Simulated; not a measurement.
**The cluster Li6H7−: one molecule under many settings**

Aim: run the cluster Li6H7− under a spread of inputs, and see what each costs and gives.

Method: the settings change from run to run; program: unnamed code, Gaussian basis.

### 1 The relaxed structure

The geometry comes from an earlier relaxation with PBE0-D4 in a triple-zeta def2 set; it is a stationary point, not always the lowest conformer.

13 atoms, charge -1, spin multiplicity 1.

Atoms are counted from 1 here; the program's logs count them from 0.

Bond lengths: Li1–Li2 2.511 Å, Li1–Li4 2.823 Å, Li1–Li5 2.380 Å, Li1–Li6 2.722 Å, Li1–H8 1.842 Å, Li1–H9 1.845 Å, Li1–H10 1.895 Å, Li2–Li3 2.714 Å, Li2–Li4 2.557 Å, Li2–H7 1.850 Å, Li2–H8 1.789 Å, Li2–H9 1.782 Å, Li3–Li4 2.379 Å, Li3–Li5 2.837 Å, Li3–Li6 2.509 Å, Li3–H8 1.846 Å, Li3–H11 1.897 Å, Li3–H13 1.845 Å and more. Angles: Li2–Li1–Li4 56.9°, Li2–Li1–Li5 96.3°, Li2–Li1–Li6 72.8°, Li2–Li1–H8 45.4°, Li2–Li1–H9 45.2°, Li2–Li1–H10 95.5°, Li4–Li1–Li5 52.0°, Li4–Li1–Li6 81.9°, Li4–Li1–H8 43.8°, Li4–Li1–H9 97.2°, Li4–Li1–H10 41.0°, Li5–Li1–Li6 59.7°, Li5–Li1–H8 53.9°, Li5–Li1–H9 141.2°, Li5–Li1–H10 50.3°, Li6–Li1–H8 40.7°, Li6–Li1–H9 97.1°, Li6–Li1–H10 107.0° and more.

### 2 CCSD/6-31G*

This run has unrestricted orbitals, a grid of angular degree 11, correlated electrons set to outside_noble_gas, 4 DIIS vectors.

in.yaml reads:

```yaml
crystal:
  periodic: [false, false, false]
  atoms:
    - {symbol: Li, position_ang: [0.728605, -1.342263, -1.032309]}
    - {symbol: Li, position_ang: [1.849001, 0.292108, 0.509396]}
    - {symbol: Li, position_ang: [-0.590815, 1.231314, 1.239785]}
    - {symbol: Li, position_ang: [0.134532, 1.417465, -1.017933]}
    - {symbol: Li, position_ang: [-1.413704, -0.306420, -0.997943]}
    - {symbol: Li, position_ang: [-0.728293, -1.273358, 1.265893]}
    - {symbol: H, position_ang: [1.162206, 2.008752, 0.440868]}
    - {symbol: H, position_ang: [0.134112, -0.117469, 0.209028]}
    - {symbol: H, position_ang: [2.395450, -1.225120, -0.248953]}
    - {symbol: H, position_ang: [0.000411, -0.029972, -2.189715]}
    - {symbol: H, position_ang: [-1.609969, 1.432310, -0.347929]}
    - {symbol: H, position_ang: [-1.127088, -2.050083, -0.365194]}
    - {symbol: H, position_ang: [-0.934428, -0.037264, 2.534975]}
basis:
  gaussian: {orbitals: "6-31G*", final_grid: {core_spheres: 5, valence_spheres: 4, degree: 11}}
total_charge: -1
magnetization: {spin_polarized: true, initial_magnetization: 0}
hamiltonian: {xc: {name: HF}}
correlation: {method: ccsd, electrons: outside_noble_gas, diis_vectors: 4}
scf: {omitted_lower_state_checks: [starts]}
```

The run is started by

```bash
dft run in.yaml --threads 4 --pin off --events-out ev --progress --plain --max-ram 3916MiB
```

Log:

```text
Functional definition: HF
  name "HF"
  cite "Fock, Z. Phys. 61, 126 (1930) doi:10.1007/BF01340294"
  parent pbe
  exchange = exact_x
  correlation = 0
these checks for a lower state are left out or cut short: starts
1070 factors; integrals over basis functions are off by at most 3.8e-4 eV
mean field evaluation 1: about -1326.5195 eV, gradient 9.6e0 eV
mean field evaluation 2: about -1326.7320 eV, gradient 9.7e0 eV
mean field evaluation 4: about -1327.8405 eV, gradient 3.7e-1 eV
mean field evaluation 8: about -1327.8431 eV, gradient 1.7e-3 eV
mean field -1327.84311590 eV, -48.7973344648 hartree, gradient 3.5e-6 eV, S^2 0.000000; 0 other end points of the search recorded, 0 dependent functions left out
6 core orbitals not correlated: weight in the atoms' cores, before any rotation towards them, 1.000 or more for the frozen orbitals, at most 0.000 for the correlated occupied ones
reference -1327.84311590 eV, -48.7973344648 hartree; 7, 7 occupied and 91, 91 virtual orbitals, 1070 factors
second order -3.58902117 eV of doubles, -0.00000000 eV of singles
cycle   1  -4.38266266 eV  change   -7.9e-1 eV  update   8.2e-2
cycle   2  -4.75385065 eV  change   -3.7e-1 eV  update   3.5e-2
cycle   3  -4.76627951 eV  change   -1.2e-2 eV  update   1.0e-2
cycle   4  -4.76347488 eV  change    2.8e-3 eV  update   3.2e-3
cycle   5  -4.76322460 eV  change    2.5e-4 eV  update   1.0e-3
cycle   6  -4.76294582 eV  change    2.8e-4 eV  update   3.7e-4
cycle   7  -4.76296018 eV  change   -1.4e-5 eV  update   1.6e-4
cycle   8  -4.76302681 eV  change   -6.7e-5 eV  update   6.3e-5
cycle   9  -4.76307015 eV  change   -4.3e-5 eV  update   2.8e-5
cycle  10  -4.76309815 eV  change   -2.8e-5 eV  update   1.3e-5
cycle  11  -4.76310640 eV  change   -8.3e-6 eV  update   5.5e-6
Total energy: -1332.60622229 eV, -48.9723753964 hartree
Checks for a lower state left out: starts
```

Run time: 3.6 s. Hardware: 4 threads of Arm Neoverse V2, shared host; peak memory 0.79 GiB.

⟨S²⟩ 0.000, T1 0.019.

### 3 PBE-QIDH/def2-mTZVP

This run has atoms shaken by 0.15 Å.

in.yaml reads:

```yaml
crystal:
  periodic: [false, false, false]
  atoms:
    - {symbol: Li, position_ang: [0.552549, -1.250850, -1.175030]}
    - {symbol: Li, position_ang: [1.599754, 0.362955, 0.454408]}
    - {symbol: Li, position_ang: [-0.715483, 1.465911, 1.255285]}
    - {symbol: Li, position_ang: [0.108378, 1.309522, -1.070984]}
    - {symbol: Li, position_ang: [-1.367860, -0.257409, -1.219747]}
    - {symbol: Li, position_ang: [-0.893322, -1.135000, 1.317524]}
    - {symbol: H, position_ang: [1.053263, 1.858648, 0.627189]}
    - {symbol: H, position_ang: [0.331446, -0.323639, 0.313107]}
    - {symbol: H, position_ang: [2.491438, -1.526293, -0.107606]}
    - {symbol: H, position_ang: [0.073921, -0.042400, -2.087037]}
    - {symbol: H, position_ang: [-1.610020, 1.324477, -0.287679]}
    - {symbol: H, position_ang: [-1.262887, -2.041323, -0.572809]}
    - {symbol: H, position_ang: [-0.938979, 0.057365, 2.433613]}
basis:
  gaussian: {orbitals: def2-mTZVP}
total_charge: -1
hamiltonian: {xc: {name: PBE-QIDH}}
scf: {omitted_lower_state_checks: [starts]}
output: {forces: true}
```

Launched as before.

Log:

```text
Functional definition: PBE-QIDH
  name "PBE-QIDH"
  cite "Brémond, Sancho-García, Pérez-Jiménez & Adamo, J. Chem. Phys. 141, 031101 (2014) doi:10.1063/1.4890314"
  cite "Perdew, Burke & Ernzerhof, Phys. Rev. Lett. 77, 3865 (1996) doi:10.1103/PhysRevLett.77.3865"
  parameter a = 3^(-1/3)
  parameter c = 1/3
  exchange = (1 - a)*pbe_x + a*exact_x
  correlation = (1 - c)*pbe_c + c*(mp2_os + mp2_ss)
these checks for a lower state are left out or cut short: starts
867 factors; integrals over basis functions are off by at most 9.3e-5 eV
mean field evaluation 1: about -1334.8185 eV, gradient 1.5e1 eV
mean field evaluation 2: about -1334.8329 eV, gradient 1.5e1 eV
mean field evaluation 4: about -1336.0545 eV, gradient 5.0e-1 eV
mean field evaluation 8: about -1336.0567 eV, gradient 1.5e-3 eV
mean field -1336.05670221 eV, -49.0991781946 hartree, gradient 7.2e-6 eV, S^2 0.000000; 0 other end points of the search recorded, 0 dependent functions left out
reference -1336.05672542 eV, -49.0991790473 hartree; 13, 13 occupied and 56, 56 virtual orbitals, 867 factors
second order -5.74357665 eV of doubles, -0.00000000 eV of singles
the calculation of the forces begins
mean field evaluation 16: about -1336.0567 eV, gradient 7.2e-6 eV
Total energy: -1337.97125097 eV, -49.1695365635 hartree
Atom 0 at     0.552549    -1.250850    -1.175030 Å, force     1.121428    -1.501373     0.957633 eV/Å
Atom 1 at     1.599754     0.362955     0.454408 Å, force     2.249817    -0.821107     0.623188 eV/Å
Atom 2 at    -0.715483     1.465911     1.255285 Å, force     0.227425    -0.494053     0.219746 eV/Å
Atom 3 at     0.108378     1.309522    -1.070984 Å, force     0.197823     0.766363     0.532438 eV/Å
Atom 4 at    -1.367860    -0.257409    -1.219747 Å, force    -1.055402    -0.430605     0.552628 eV/Å
Atom 5 at    -0.893322    -1.135000     1.317524 Å, force     0.252376    -0.418595    -0.750002 eV/Å
Atom 6 at     1.053263     1.858648     0.627189 Å, force    -0.321667     0.981779    -0.379389 eV/Å
Atom 7 at     0.331446    -0.323639     0.313107 Å, force    -1.873495    -0.241929    -0.591178 eV/Å
Atom 8 at     2.491438    -1.526293    -0.107606 Å, force    -0.324453     0.558908    -0.288752 eV/Å
Atom 9 at     0.073921    -0.042400    -2.087037 Å, force    -0.094543     0.623360    -0.948488 eV/Å
Atom 10 at    -1.610020     1.324477    -0.287679 Å, force    -0.039766     0.122320    -0.452907 eV/Å
Atom 11 at    -1.262887    -2.041323    -0.572809 Å, force    -0.054743     0.330799     0.000232 eV/Å
Atom 12 at    -0.938979     0.057365     2.433613 Å, force    -0.284801     0.524135     0.524850 eV/Å
Dipole moment:    -0.664822     0.761065    -0.380680 e Å
Checks for a lower state left out: starts
```

Run time: 2.5 s. Hardware: 4 threads of Arm Neoverse V2, shared host.

Largest force 2.475 eV/Å.

### 4 rPW86-PBE/def2-SVP

Options: D3(BJ) dispersion.

in.yaml reads:

```yaml
crystal:
  periodic: [false, false, false]
  atoms:
    - {symbol: Li, position_ang: [0.728605, -1.342263, -1.032309]}
    - {symbol: Li, position_ang: [1.849001, 0.292108, 0.509396]}
    - {symbol: Li, position_ang: [-0.590815, 1.231314, 1.239785]}
    - {symbol: Li, position_ang: [0.134532, 1.417465, -1.017933]}
    - {symbol: Li, position_ang: [-1.413704, -0.306420, -0.997943]}
    - {symbol: Li, position_ang: [-0.728293, -1.273358, 1.265893]}
    - {symbol: H, position_ang: [1.162206, 2.008752, 0.440868]}
    - {symbol: H, position_ang: [0.134112, -0.117469, 0.209028]}
    - {symbol: H, position_ang: [2.395450, -1.225120, -0.248953]}
    - {symbol: H, position_ang: [0.000411, -0.029972, -2.189715]}
    - {symbol: H, position_ang: [-1.609969, 1.432310, -0.347929]}
    - {symbol: H, position_ang: [-1.127088, -2.050083, -0.365194]}
    - {symbol: H, position_ang: [-0.934428, -0.037264, 2.534975]}
basis:
  gaussian: {orbitals: def2-SVP}
total_charge: -1
hamiltonian: {xc: {name: rPW86-PBE}, dispersion: d3bj}
scf: {omitted_lower_state_checks: [starts]}
output: {forces: true}
```

The command is unchanged.

Log:

```text
Functional definition: rPW86-PBE
  name "rPW86-PBE"
  cite "Murray, Lee & Langreth, J. Chem. Theory Comput. 5, 2754 (2009) doi:10.1021/ct900365q"
  cite "Perdew, Burke & Ernzerhof, Phys. Rev. Lett. 77, 3865 (1996) doi:10.1103/PhysRevLett.77.3865"
  parent pbe
  exchange = rpw86_x
  correlation = pbe_c
these checks for a lower state are left out or cut short: starts
1222 factors; their error is unknown
mean field evaluation 1: about -1344.8637 eV, gradient 3.2e1 eV
mean field evaluation 2: about -1344.7503 eV, gradient 2.9e1 eV
mean field evaluation 4: about -1350.1789 eV, gradient 1.3e0 eV
mean field evaluation 8: about -1350.0991 eV, gradient 1.0e-1 eV
mean field -1350.09914360 eV, -49.6152283971 hartree, gradient 2.3e-5 eV, S^2 0.000000; 0 other end points of the search recorded, 0 dependent functions left out
the calculation of the forces begins
reference -1350.09929363 eV, -49.6152339108 hartree; 13, 13 occupied and 76, 76 virtual orbitals, 1222 factors
Total energy: -1350.52114512 eV, -49.6307366670 hartree
Atom 0 at     0.728605    -1.342263    -1.032309 Å, force     0.010079     0.003223    -0.006771 eV/Å
Atom 1 at     1.849001     0.292108     0.509396 Å, force    -0.008727    -0.002173     0.006871 eV/Å
Atom 2 at    -0.590815     1.231314     1.239785 Å, force    -0.015365    -0.003937    -0.004048 eV/Å
Atom 3 at     0.134532     1.417465    -1.017933 Å, force    -0.008054     0.003568     0.005615 eV/Å
Atom 4 at    -1.413704    -0.306420    -0.997943 Å, force     0.006129     0.003541    -0.003560 eV/Å
Atom 5 at    -0.728293    -1.273358     1.265893 Å, force     0.010937    -0.001807    -0.000497 eV/Å
Atom 6 at     1.162206     2.008752     0.440868 Å, force     0.004882    -0.031680    -0.011460 eV/Å
Atom 7 at     0.134112    -0.117469     0.209028 Å, force    -0.000028    -0.002711    -0.000979 eV/Å
Atom 8 at     2.395450    -1.225120    -0.248953 Å, force    -0.013386     0.005661     0.007319 eV/Å
Atom 9 at     0.000411    -0.029972    -2.189715 Å, force    -0.009365     0.007098     0.013519 eV/Å
Atom 10 at    -1.609969     1.432310    -0.347929 Å, force     0.004657    -0.005226    -0.009936 eV/Å
Atom 11 at    -1.127088    -2.050083    -0.365194 Å, force     0.008261     0.029926     0.021066 eV/Å
Atom 12 at    -0.934428    -0.037264     2.534975 Å, force     0.009978    -0.005483    -0.017140 eV/Å
Dipole moment:    -0.044693     0.040251    -0.071912 e Å
Checks for a lower state left out: starts
```

Wall time 3.3 s (4 threads of Arm Neoverse V2, shared host).

Largest force 0.038 eV/Å.

### 5 The runs in one table

| level | charge | multiplicity | geometry | functions | energy (eV) | time |
| --- | --- | --- | --- | --- | --- | --- |
| CCSD/6-31G* | -1 | 1 | relaxed | 104 | -1332.606 | 3.6 s |
| PBE-QIDH/def2-mTZVP | -1 | 1 | shaken | 69 | -1337.971 | 2.5 s |
| rPW86-PBE/def2-SVP | -1 | 1 | relaxed | 89 | -1350.521 | 3.3 s |

### 6 Summary of results

| quantity | value |
| --- | --- |
| runs | 3 |
| quickest | PBE-QIDH/def2-mTZVP, 2.5 s |
| slowest | CCSD/6-31G*, 3.6 s |
| spread of total energies, same state and geometry | 17.9 eV |

In words: The times lie within a factor of two. The totals spread over 18 eV; they can't be compared across methods or bases. At the PBE0-D4/def2-TZVPD geometry and in the same state, the sound runs without point charges leave forces up to 0.04 eV/Å (rPW86-PBE/def2-SVP), against 2.5 eV/Å where the atoms were moved.
